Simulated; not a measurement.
# 128-atom supercell of zincblende BAs, part 2 of 2

PAW. The steps go on from the part before.

### 3 Single point with HSE06

The input, in.yaml:

```yaml
crystal:
  lattice:
    - [0.000000, 9.535351, 9.535351]
    - [9.535351, 0.000000, 9.535351]
    - [9.535351, 9.535351, 0.000000]
  atoms:
    - { symbol: B, position: [0.999967, 0.999967, 0.999967] }
    - { symbol: B, position: [0.499967, 0.999967, 0.999967] }
    - { symbol: B, position: [0.999967, 0.499967, 0.999967] }
    - { symbol: B, position: [0.999967, 0.999967, 0.499967] }
    - { symbol: B, position: [0.249967, 0.249967, 0.249967] }
    - { symbol: B, position: [0.499967, 0.499967, 0.999967] }
    - { symbol: B, position: [0.499967, 0.999967, 0.499967] }
    - { symbol: B, position: [0.749967, 0.249967, 0.249967] }
    - { symbol: B, position: [0.999967, 0.499967, 0.499967] }
    - { symbol: B, position: [0.249967, 0.749967, 0.249967] }
    - { symbol: B, position: [0.249967, 0.249967, 0.749967] }
    - { symbol: B, position: [0.499967, 0.499967, 0.499967] }
    - { symbol: B, position: [0.749967, 0.749967, 0.249967] }
    - { symbol: B, position: [0.749967, 0.249967, 0.749967] }
    - { symbol: B, position: [0.249967, 0.749967, 0.749967] }
    - { symbol: B, position: [0.749967, 0.749967, 0.749967] }
    - { symbol: B, position: [0.999967, 0.999967, 0.249967] }
    - { symbol: B, position: [0.249967, 0.249967, 0.999967] }
    - { symbol: B, position: [0.499967, 0.999967, 0.249967] }
    - { symbol: B, position: [0.749967, 0.249967, 0.999967] }
    - { symbol: B, position: [0.999967, 0.499967, 0.249967] }
    - { symbol: B, position: [0.249967, 0.749967, 0.999967] }
    - { symbol: B, position: [0.999967, 0.999967, 0.749967] }
    - { symbol: B, position: [0.249967, 0.249967, 0.499967] }
    - { symbol: B, position: [0.499967, 0.499967, 0.249967] }
    - { symbol: B, position: [0.749967, 0.749967, 0.999967] }
    - { symbol: B, position: [0.499967, 0.999967, 0.749967] }
    - { symbol: B, position: [0.749967, 0.249967, 0.499967] }
    - { symbol: B, position: [0.999967, 0.499967, 0.749967] }
    - { symbol: B, position: [0.249967, 0.749967, 0.499967] }
    - { symbol: B, position: [0.499967, 0.499967, 0.749967] }
    - { symbol: B, position: [0.749967, 0.749967, 0.499967] }
    - { symbol: B, position: [0.999967, 0.249967, 0.999967] }
    - { symbol: B, position: [0.249967, 0.999967, 0.249967] }
    - { symbol: B, position: [0.499967, 0.249967, 0.999967] }
    - { symbol: B, position: [0.749967, 0.999967, 0.249967] }
    - { symbol: B, position: [0.999967, 0.749967, 0.999967] }
    - { symbol: B, position: [0.999967, 0.249967, 0.499967] }
    - { symbol: B, position: [0.249967, 0.499967, 0.249967] }
    - { symbol: B, position: [0.499967, 0.749967, 0.999967] }
    - { symbol: B, position: [0.249967, 0.999967, 0.749967] }
    - { symbol: B, position: [0.499967, 0.249967, 0.499967] }
    - { symbol: B, position: [0.749967, 0.499967, 0.249967] }
    - { symbol: B, position: [0.749967, 0.999967, 0.749967] }
    - { symbol: B, position: [0.999967, 0.749967, 0.499967] }
    - { symbol: B, position: [0.249967, 0.499967, 0.749967] }
    - { symbol: B, position: [0.499967, 0.749967, 0.499967] }
    - { symbol: B, position: [0.749967, 0.499967, 0.749967] }
    - { symbol: B, position: [0.249967, 0.999967, 0.999967] }
    - { symbol: B, position: [0.749967, 0.999967, 0.999967] }
    - { symbol: B, position: [0.999967, 0.249967, 0.249967] }
    - { symbol: B, position: [0.249967, 0.499967, 0.999967] }
    - { symbol: B, position: [0.249967, 0.999967, 0.499967] }
    - { symbol: B, position: [0.499967, 0.249967, 0.249967] }
    - { symbol: B, position: [0.749967, 0.499967, 0.999967] }
    - { symbol: B, position: [0.749967, 0.999967, 0.499967] }
    - { symbol: B, position: [0.999967, 0.749967, 0.249967] }
    - { symbol: B, position: [0.999967, 0.249967, 0.749967] }
    - { symbol: B, position: [0.249967, 0.499967, 0.499967] }
    - { symbol: B, position: [0.499967, 0.749967, 0.249967] }
    - { symbol: B, position: [0.499967, 0.249967, 0.749967] }
    - { symbol: B, position: [0.749967, 0.499967, 0.499967] }
    - { symbol: B, position: [0.999967, 0.749967, 0.749967] }
    - { symbol: B, position: [0.499967, 0.749967, 0.749967] }
    - { symbol: As, position: [0.062533, 0.062533, 0.062533] }
    - { symbol: As, position: [0.562533, 0.062533, 0.062533] }
    - { symbol: As, position: [0.062533, 0.562533, 0.062533] }
    - { symbol: As, position: [0.062533, 0.062533, 0.562533] }
    - { symbol: As, position: [0.312533, 0.312533, 0.312533] }
    - { symbol: As, position: [0.562533, 0.562533, 0.062533] }
    - { symbol: As, position: [0.562533, 0.062533, 0.562533] }
    - { symbol: As, position: [0.812533, 0.312533, 0.312533] }
    - { symbol: As, position: [0.062533, 0.562533, 0.562533] }
    - { symbol: As, position: [0.312533, 0.812533, 0.312533] }
    - { symbol: As, position: [0.312533, 0.312533, 0.812533] }
    - { symbol: As, position: [0.562533, 0.562533, 0.562533] }
    - { symbol: As, position: [0.812533, 0.812533, 0.312533] }
    - { symbol: As, position: [0.812533, 0.312533, 0.812533] }
    - { symbol: As, position: [0.312533, 0.812533, 0.812533] }
    - { symbol: As, position: [0.812533, 0.812533, 0.812533] }
    - { symbol: As, position: [0.062533, 0.062533, 0.312533] }
    - { symbol: As, position: [0.312533, 0.312533, 0.062533] }
    - { symbol: As, position: [0.562533, 0.062533, 0.312533] }
    - { symbol: As, position: [0.812533, 0.312533, 0.062533] }
    - { symbol: As, position: [0.062533, 0.562533, 0.312533] }
    - { symbol: As, position: [0.312533, 0.812533, 0.062533] }
    - { symbol: As, position: [0.062533, 0.062533, 0.812533] }
    - { symbol: As, position: [0.312533, 0.312533, 0.562533] }
    - { symbol: As, position: [0.562533, 0.562533, 0.312533] }
    - { symbol: As, position: [0.812533, 0.812533, 0.062533] }
    - { symbol: As, position: [0.562533, 0.062533, 0.812533] }
    - { symbol: As, position: [0.812533, 0.312533, 0.562533] }
    - { symbol: As, position: [0.062533, 0.562533, 0.812533] }
    - { symbol: As, position: [0.312533, 0.812533, 0.562533] }
    - { symbol: As, position: [0.562533, 0.562533, 0.812533] }
    - { symbol: As, position: [0.812533, 0.812533, 0.562533] }
    - { symbol: As, position: [0.062533, 0.312533, 0.062533] }
    - { symbol: As, position: [0.312533, 0.062533, 0.312533] }
    - { symbol: As, position: [0.562533, 0.312533, 0.062533] }
    - { symbol: As, position: [0.812533, 0.062533, 0.312533] }
    - { symbol: As, position: [0.062533, 0.812533, 0.062533] }
    - { symbol: As, position: [0.062533, 0.312533, 0.562533] }
    - { symbol: As, position: [0.312533, 0.562533, 0.312533] }
    - { symbol: As, position: [0.562533, 0.812533, 0.062533] }
    - { symbol: As, position: [0.312533, 0.062533, 0.812533] }
    - { symbol: As, position: [0.562533, 0.312533, 0.562533] }
    - { symbol: As, position: [0.812533, 0.562533, 0.312533] }
    - { symbol: As, position: [0.812533, 0.062533, 0.812533] }
    - { symbol: As, position: [0.062533, 0.812533, 0.562533] }
    - { symbol: As, position: [0.312533, 0.562533, 0.812533] }
    - { symbol: As, position: [0.562533, 0.812533, 0.562533] }
    - { symbol: As, position: [0.812533, 0.562533, 0.812533] }
    - { symbol: As, position: [0.312533, 0.062533, 0.062533] }
    - { symbol: As, position: [0.812533, 0.062533, 0.062533] }
    - { symbol: As, position: [0.062533, 0.312533, 0.312533] }
    - { symbol: As, position: [0.312533, 0.562533, 0.062533] }
    - { symbol: As, position: [0.312533, 0.062533, 0.562533] }
    - { symbol: As, position: [0.562533, 0.312533, 0.312533] }
    - { symbol: As, position: [0.812533, 0.562533, 0.062533] }
    - { symbol: As, position: [0.812533, 0.062533, 0.562533] }
    - { symbol: As, position: [0.062533, 0.812533, 0.312533] }
    - { symbol: As, position: [0.062533, 0.312533, 0.812533] }
    - { symbol: As, position: [0.312533, 0.562533, 0.562533] }
    - { symbol: As, position: [0.562533, 0.812533, 0.312533] }
    - { symbol: As, position: [0.562533, 0.312533, 0.812533] }
    - { symbol: As, position: [0.812533, 0.562533, 0.562533] }
    - { symbol: As, position: [0.062533, 0.812533, 0.812533] }
    - { symbol: As, position: [0.562533, 0.812533, 0.812533] }
kpoints:
  mp_grid: { grid: [1, 1, 1] }
hamiltonian:
  xc: hse06
scf:
  occupations: { method: fermi_dirac, width: 0.01 }
output:
  forces: true
  eigenvalues: true
  populations: true
  eigenstates: { kpoints: [[0, 0, 0]], e_range: [-6.0, 6.0], localisation: true }
```

Started as:

```sh
$ dft run in.yaml --threads 8 --pin off --max-ram 118750MiB --runs-dir r --events-out ev --progress --plain --backend cuda --devices 0,
```

Only the run's report was kept, not its log:

| item | value |
| --- | --- |
| plane waves | 33823 |
| k points | 1 |
| bands | 704 |
| electrons | 1152 |
| SCF iterations | 15 |
| outer exchange loops | 2 |
| free energy (eV) | -320852.6107 |
| E at zero smearing (eV) | -320852.6107 |
| Fermi energy (eV) | 11.892 |
| largest force (eV/Å) | 0.041 on atom 1 |

Run time: 100 s. Hardware: 1 × NVIDIA GB300 Max-Q with 8 threads of Arm Neoverse-V2, shared host; peak host memory 7.9 GiB.

Spacing of the frontier levels at the Γ point alone: 2.08 eV (10.859 to 12.935 eV).

Frontier states and how far they spread:

| level (eV) | spin | filling | atoms sharing it | main element | its share | largest atom |
| --- | --- | --- | --- | --- | --- | --- |
| -0.03 | both | 2.00 | 125.7 | B | 0.57 | – |
| -0.03 | both | 2.00 | 125.7 | B | 0.57 | – |
| 0.00 | both | 2.00 | 125.7 | B | 0.57 | – |
| 2.08 | both | 0.00 | 124.3 | As | 0.56 | – |
| 2.08 | both | 0.00 | 125.0 | As | 0.56 | – |
| 2.08 | both | 0.00 | 125.3 | As | 0.56 | – |
| 2.15 | both | 0.00 | 122.4 | B | 0.61 | – |
| 2.15 | both | 0.00 | 122.4 | B | 0.61 | – |

Forces by HSE06 reach 0.04 eV/Å at most on these atoms (on B1).

### 4 r²SCAN on the same atoms

Edit in.yaml of step 3 so:

```diff
@@ -137,3 +137,3 @@
 hamiltonian:
-  xc: hse06
+  xc: r2scan
 scf:
```

Started as:

```sh
$ dft run in.yaml --threads 8 --pin off --max-ram 118750MiB --runs-dir r --events-out ev --progress --plain --backend cuda --devices 0,
```

Only the run's report was kept, not its log:

| item | value |
| --- | --- |
| plane waves | 44039 |
| k points | 1 |
| bands | 704 |
| electrons | 1152 |
| SCF iterations | 7 |
| free energy (eV) | -321354.2181 |
| E at zero smearing (eV) | -321354.2181 |
| Fermi energy (eV) | 11.964 |
| largest force (eV/Å) | 0.039 on atom 1 |

Run time: 8.5 s. Hardware: 1 × NVIDIA GB300 Max-Q with 8 threads of Arm Neoverse-V2, shared host; peak host memory 5.1 GiB.

At the Γ point alone the filled levels end at 11.186 eV and the empty ones begin at 12.752 eV, a spacing of 1.57 eV.

Frontier states and how far they spread:

| level (eV) | spin | filling | atoms sharing it | main element | its share | largest atom |
| --- | --- | --- | --- | --- | --- | --- |
| -0.03 | both | 2.00 | 125.9 | B | 0.56 | – |
| -0.03 | both | 2.00 | 125.9 | B | 0.56 | – |
| 0.00 | both | 2.00 | 125.9 | B | 0.56 | – |
| 1.57 | both | 0.00 | 123.5 | As | 0.56 | – |
| 1.57 | both | 0.00 | 124.0 | As | 0.56 | – |
| 1.57 | both | 0.00 | 125.2 | As | 0.56 | – |
| 1.66 | both | 0.00 | 122.3 | B | 0.61 | – |
| 1.66 | both | 0.00 | 122.3 | B | 0.61 | – |

The largest force by r²SCAN is only 0.04 eV/Å (on B1), so the positions lie close to this level's own in this cell.

### 5 Outcome

The summary covers parts 1 to 2. Changes of volume or cell count from the first structure of part 1.

```
             level         time   k points  top filled to lowest empty (eV)  energy (eV/atom)  pressure (GPa)
PBEsol, relaxation  5.9 s (GPU)  (½, ½, ½)                             1.97        -2482.8831           -0.01
             HSE06  100 s (GPU)          Γ                             2.08        -2506.6610               -
            r²SCAN  8.5 s (GPU)          Γ                             1.57        -2510.5798               -
```

```
     quantity                                                                         value
   relaxation                                              3 recorded steps, 0.01 eV gained
largest shift                                                                        0.00 Å
 relaxed cell  a = 13.485 Å, b = 13.485 Å, c = 13.485 Å, α = 60.00°, β = 60.00°, γ = 60.00°
```

At the same k points, r²SCAN gives a spacing 0.51 eV smaller than the 2.08 eV of HSE06. Rows on different k points differ by sampling as well as by level. Against the measured gap of B64As64, 1.82 eV (indirect; 300 K; “Basic Physical Properties of Cubic Boron Arsenide”, 2019, arxiv:1911.11281), the HSE06 2.08 eV is off by +14.1 %. Other levels miss it by -14 % (r²SCAN). The calculated gaps hold no lattice vibrations or excitons. The HSE06 single point took about 12 times as long as the r²SCAN one on the same kind of device. No spin–orbit coupling is included; with elements this heavy it would shift the edges. With one k point the spacing samples only the states that fold onto it, so it can exceed the gap over the zone.
